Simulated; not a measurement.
# ZrS2: response to strain, part 2 of 2

Aim: deform ZrS2 (equal xx and yy strain of -1 %) and compute stress, forces and field gradients with LAPW, PAW and all-electron datasets made for the crystal.

DFT PBE; a database cell (COD). «Crystal datasets» are all-electron PAW datasets made for this crystal. The steps go on from the part before.

**5. Datasets made for this crystal**

File input.yaml:

```yaml
crystal:
  lattice:
    - [3.5936990502, 0.0, 0.0]
    - [-1.7968495251, 3.112234671, 0.0]
    - [0.0, 0.0, 5.85]
  atoms:
    - { symbol: Zr, position: [0.0, 0.0, 0.0] }
    - { symbol: S, position: [0.3333333333, 0.6666666667, 0.2492] }
    - { symbol: S, position: [0.6666666667, 0.3333333333, 0.7508] }
kpoints:
  mp_grid: { grid: [10, 10, 5] }
scf:
  occupations: { method: fermi_dirac, width: 0.01 }
hamiltonian:
  xc: pbe
  pseudopotentials: { kind: all_electron, datasets: crystal }
output:
  forces: true
  stress: true
  eigenvalues: true
  efg: { contact_densities: true }
```

Command:

```sh
dft run input.yaml --threads 1 --pin off --max-ram 4096MiB --backend cpu --events-out ev --progress --plain --runs-dir out
```

Log:

```text
hamiltonian.pseudopotentials.datasets: crystal makes datasets for this crystal and solves the spheres of its atoms anew in each pass: cutoff 240.0 eV, the density's 960.0 eV; for an error of 0.50 meV an atom under PBE, 1.5 meV for the cell; an energy difference from a run of another recipe may be off by several times the error for the cell, under r2SCAN by more, where some 0.1 meV an atom stays at smaller errors; S in spheres of 1.185 Å, 6 of its electrons in bands; Zr in spheres of 1.344 Å, 12 of its electrons in bands
Zr: output.efg is read without spin–orbit coupling, which moves field gradients at and beside such atoms by some per cent and up to a factor of two; PAW files take it under magnetization.noncollinear and magnetization.spin_orbit
Engine: dft
Pseudopotentials: kind: all_electron
Pseudopotential: Zr, paw, valence charge 12, recommended cutoff 240 eV (normal), Koelling and Harmon's equation, gaussian nucleus
Pseudopotential: S, paw, valence charge 6, recommended cutoff 240 eV (normal), Koelling and Harmon's equation, gaussian nucleus
Functional definition: PBE
  parameter kappa = 0.804
  parameter beta = 0.06672455060314922
  exchange = pbe_x(kappa = kappa, mu = beta*pi^2/3)
  correlation = pbe_c(beta = beta)
Crystal: 3 atoms, lattice volume = 65.429 Å³
Basis set: ecut = 240 eV, 549 PW (Γ), exchange–correlation on 40×40×60 points (8 copies of the dense FFT grid, shifted against one another)
Bands: 16, of which v1, the nominal top of the filled ones, is band 12 counted from 1 (11 counted from 0)
Symmetry: 12 space group operations
Space group: P-3m1 (ITA 164), of the structure as read, at distance tolerance 4.0e-5 Å
k-points: 58 of 500
Non-local potential: Zr, projectors of the file, l = 0: 2, l = 1: 2, l = 2: 2
Non-local potential: S, projectors of the file, l = 0: 1, l = 1: 1, l = 2: 2
PAW form: soft (Blöchl's): semilocal exchange-correlation on the pseudo side does not see the compensation charge
PAW one-centre angular grid: Zr, 590 points (default); XC on its mesh's 1885 points in the sphere
PAW one-centre angular grid: S, 110 points (default); XC on its mesh's 1939 points in the sphere
Initial density: superposition of atomic densities (neutral atoms: chi_scale 0, normalization atom)
Initial wavefunctions: pseudopotential atomic-orbital guess
Functional: x = pbe(κ = 0.804, μ = 0.2195149727645171), c = pbe(β = 0.06672455060314922)
iter 1 solved again at ethr=1.15e-2 eV; its pass at ethr=1.00e-1 eV (dr2=2.75e0 eV) is discarded
SCF iter   1: F=—  HF=-119657.787864 eV  |F-HF|=—  |Δ(HF+E_count)|=         —  Δρ=5.18e-2  dr2=2.73e0  ethr=1.15e-2  ⟨swp⟩=2.1  Hψ=4864  notcnv=0
preconditioner: auto → Resta (q_TF=auto, 2.308 Å⁻¹)  ε∞=5.5  [insulator: Δε(μ)=1.608 eV  Ē_g=8.699 eV  σ=0.010 eV  W_gap=1.00  n_scr=22 (ndim 8)  ℏωp=18.4 eV  f_vac=0.000  D(μ)=0.00/eV (n_scr^D=0)  ε∞_Penn≈5.5]
SCF iter   2: F=—  HF=-119657.135294 eV  |F-HF|=—  |Δ(HF+E_count)|=   6.53e-1  Δρ=2.23e-2  dr2=4.62e-1  ethr=1.14e-2  ⟨swp⟩=2.8  Hψ=1928  notcnv=0
iter 3 solved again at ethr=1.78e-4 eV; its pass at ethr=1.92e-3 eV (dr2=4.27e-2 eV) is discarded
SCF iter   3: F=—  HF=-119657.055568 eV  |F-HF|=—  |Δ(HF+E_count)|=   7.97e-2  Δρ=7.96e-3  dr2=4.32e-2  ethr=1.78e-4  ⟨swp⟩=2.3  Hψ=4819  notcnv=0  defer=5
SCF iter   4: F=—  HF=-119657.059452 eV  |F-HF|=—  |Δ(HF+E_count)|=   3.88e-3  Δρ=1.93e-3  dr2=3.56e-3  ethr=1.78e-4  ⟨swp⟩=2.6  Hψ=1892  notcnv=0  defer=7
SCF iter   5: F=—  HF=-119657.061947 eV  |F-HF|=—  |Δ(HF+E_count)|=   2.50e-3  Δρ=5.48e-4  dr2=2.25e-4  ethr=1.48e-5  ⟨swp⟩=3.8  Hψ=2779  notcnv=0  defer=22
SCF iter   6: F=—  HF=-119657.062191 eV  |F-HF|=—  |Δ(HF+E_count)|=   2.44e-4  Δρ=2.07e-4  dr2=5.60e-5  ethr=9.39e-7  ⟨swp⟩=3.3  Hψ=2162  notcnv=0  defer=15
SCF iter   7: F=—  HF=-119657.062259 eV  |F-HF|=—  |Δ(HF+E_count)|=   6.82e-5  Δρ=9.69e-5  dr2=1.09e-5  ethr=2.34e-7  ⟨swp⟩=3.3  Hψ=2038  notcnv=0  defer=9
SCF iter   8: F=—  HF=-119657.062263 eV  |F-HF|=—  |Δ(HF+E_count)|=   4.11e-6  Δρ=1.65e-5  dr2=2.45e-7  ethr=4.54e-8  ⟨swp⟩=3.1  Hψ=1922  notcnv=0  defer=5
SCF iter   9: F=-119657.062264 eV  HF=-119657.062264 eV  |F-HF|=2.20e-8  |Δ(HF+E_count)|=   6.69e-7  Δρ=5.73e-6  dr2=3.82e-8  ethr=1.02e-9  ⟨swp⟩=3.1  Hψ=2107  notcnv=0  defer=3
SCF 1 converged in 9 iterations: F = -119657.062256 eV  dr2 = 3.82e-8
  Residual-converged pass: ⟨swp⟩=4.3  Hψ=2564  notcnv=0  max |occ|·‖R‖ = 6.3e-6 eV (tolerance 6.5e-6 eV)  dr2=4.21e-8  dr2_onsite=8.52e-9  max |Δocc| = 0.0e0
SCF converged after 9 iterations
Free energy (F): -119657.062256 eV
Harris-Foulkes:  -119657.062256 eV  (|F-HF|=2.20e-8)
Internal energy: -119657.062256 eV  (E = F + TS)
E sigma→0 (E₀):  -119657.062256 eV
Past the cutoff: the bands carry plane waves up to 1.75 times it, of which those up to 1.5 times it add -0.000319 eV an atom, each by itself; the spheres take 0.000151 eV an atom off the energy for waves past 1.75 times it
By the cutoff:   a pressure is off by up to 0.005 GPa (1.2 times the spheres' own share and the shells' term, over an atom's volume, and 0.004 GPa: a bound that held against runs at twice the plane waves)
Past the cutoffs: a stress includes 0.0012 GPa for waves and charges beyond them, in addition to the slope of what the spheres take
In the spheres:  the bands' charges fall short by 7.6e-7 e at most (sound up to 1e-3)
Fermi energy:    9.152909 eV
--- Per-component energies (eV) ---
  The terms above E_closure are by the made datasets' own strengths, without shells solved beside the bands.
--- Forces (eV/Å), atoms counted from 1 ---
  atom   1  Zr    -0.00000000    -0.00000000     0.00000000
  atom   2  S      0.00000000     0.00000000     0.30391699
  atom   3  S      0.00000000    -0.00000000    -0.30391699
  max |Σ_I F_I| component: 2.65e-31 eV/Å
--- Stress (GPa, compression-positive) ---
        5.838166       0.000000       0.000000
        0.000000       5.838166      -0.000000
        0.000000      -0.000000       4.197521
  P = ⅓ Tr σ = 5.2913 GPa (52.913 kbar)
--- PAW observables at the nuclei: V_zz in 10²¹ V/m², potentials from the cell's mean, atoms counted from 1 ---
  atom   1  Zr V_zz =    -1.663268   η = 0.0000   by run symmetry: allowed
            electrostatic potential = -5921.138300 V   contact ρ = 490589.725313 e/Å³
  atom   2  S  V_zz =    +0.268523   η = 0.0000   by run symmetry: allowed
            electrostatic potential = -1634.625892 V   contact ρ = 19786.311649 e/Å³
  atom   3  S  V_zz =    +0.268523   η = 0.0000   by run symmetry: allowed
            electrostatic potential = -1634.625892 V   contact ρ = 19786.311649 e/Å³
--- Band table (eV; the first three rows and the last of 58) ---
  k-point 0: bands = ["-40.0970", "-18.2002", "-18.0176", "-18.0176", "-4.1608", "-2.5755", "4.0746", "5.9179", "5.9179", "8.6943", "8.6943", "8.7269", "10.3446", "10.3446"]
  k-point 1: bands = ["-40.0970", "-18.2005", "-18.0176", "-18.0176", "-4.0778", "-2.7143", "4.3778", "5.9325", "5.9325", "8.0819", "8.6403", "8.6403", "10.3312", "10.3312"]
  k-point 2: bands = ["-40.0970", "-18.2009", "-18.0176", "-18.0176", "-3.8999", "-2.9779", "5.0745", "5.9568", "5.9568", "7.0138", "8.5551", "8.5551", "10.3091", "10.3091"]
  k-point 57: bands = ["-40.0688", "-18.2707", "-18.2073", "-18.1172", "-2.8311", "-2.6883", "4.9400", "5.0761", "5.7611", "6.4902", "6.8386", "6.9932", "11.0781", "11.4728"]
```

Wall time 8.1 s (1 thread of Arm Neoverse V2, shared host); peak memory 0.5 GiB.

Read from it: pressure 5.29 GPa; gap on the k mesh 0.81 eV; largest force 0.304 eV/Å; Vzz Zr1 -1.66 (η = 0.00), S2 0.27 (η = 0.00) (10²¹ V/m²).

**6. Stress and forces compared**

Stress (GPa, compression positive):

```csv
method,xx,yy,zz,yz,xz,xy
LAPW,5.84,5.84,4.20,0.00,0.00,0.00
PAW,5.82,5.82,4.18,0.00,0.00,0.00
crystal datasets,5.84,5.84,4.20,0.00,0.00,0.00
```

Forces (eV/Å):

```csv
atom,LAPW x,LAPW y,LAPW z,PAW x,PAW y,PAW z,crystal datasets x,crystal datasets y,crystal datasets z
Zr1,0.000,0.000,0.000,0.000,0.000,0.000,0.000,0.000,0.000
S2,0.000,0.000,0.304,0.000,0.000,0.302,0.000,0.000,0.304
S3,0.000,0.000,-0.304,0.000,0.000,-0.302,0.000,0.000,-0.304
```

| method | pressure (GPa) | gap on the k mesh (eV) | largest force (eV/Å) | Vzz Zr1 (10²¹ V/m²) | Vzz S2 (10²¹ V/m²) | SCF cycles, all passes |
| --- | --- | --- | --- | --- | --- | --- |
| LAPW | 5.29 | 0.81 | 0.304 | – | – | 9 |
| PAW | 5.27 | 0.81 | 0.302 | -1.68 | 0.26 | 6 |
| crystal datasets | 5.29 | 0.81 | 0.304 | -1.66 | 0.27 | 9 |

**7. What came out**

The summary covers parts 1 to 2.

```
                                 quantity                                           value
                                 pressure  LAPW 5.29, PAW 5.27, crystal datasets 5.29 GPa
largest shear or deviatoric stress (LAPW)                                        1.09 GPa
```

In words: The largest part of the stress beyond the pressure is 1.09 GPa in size, in the zz component; the atoms are carried along and not relaxed. No run of the undeformed cell stands beside it, so the pressure holds what the given cell had before the change. PAW: stress within 0.02 GPa of LAPW, forces within 2 meV/Å. Crystal datasets: stress within 0.01 GPa of LAPW, forces within 1 meV/Å.
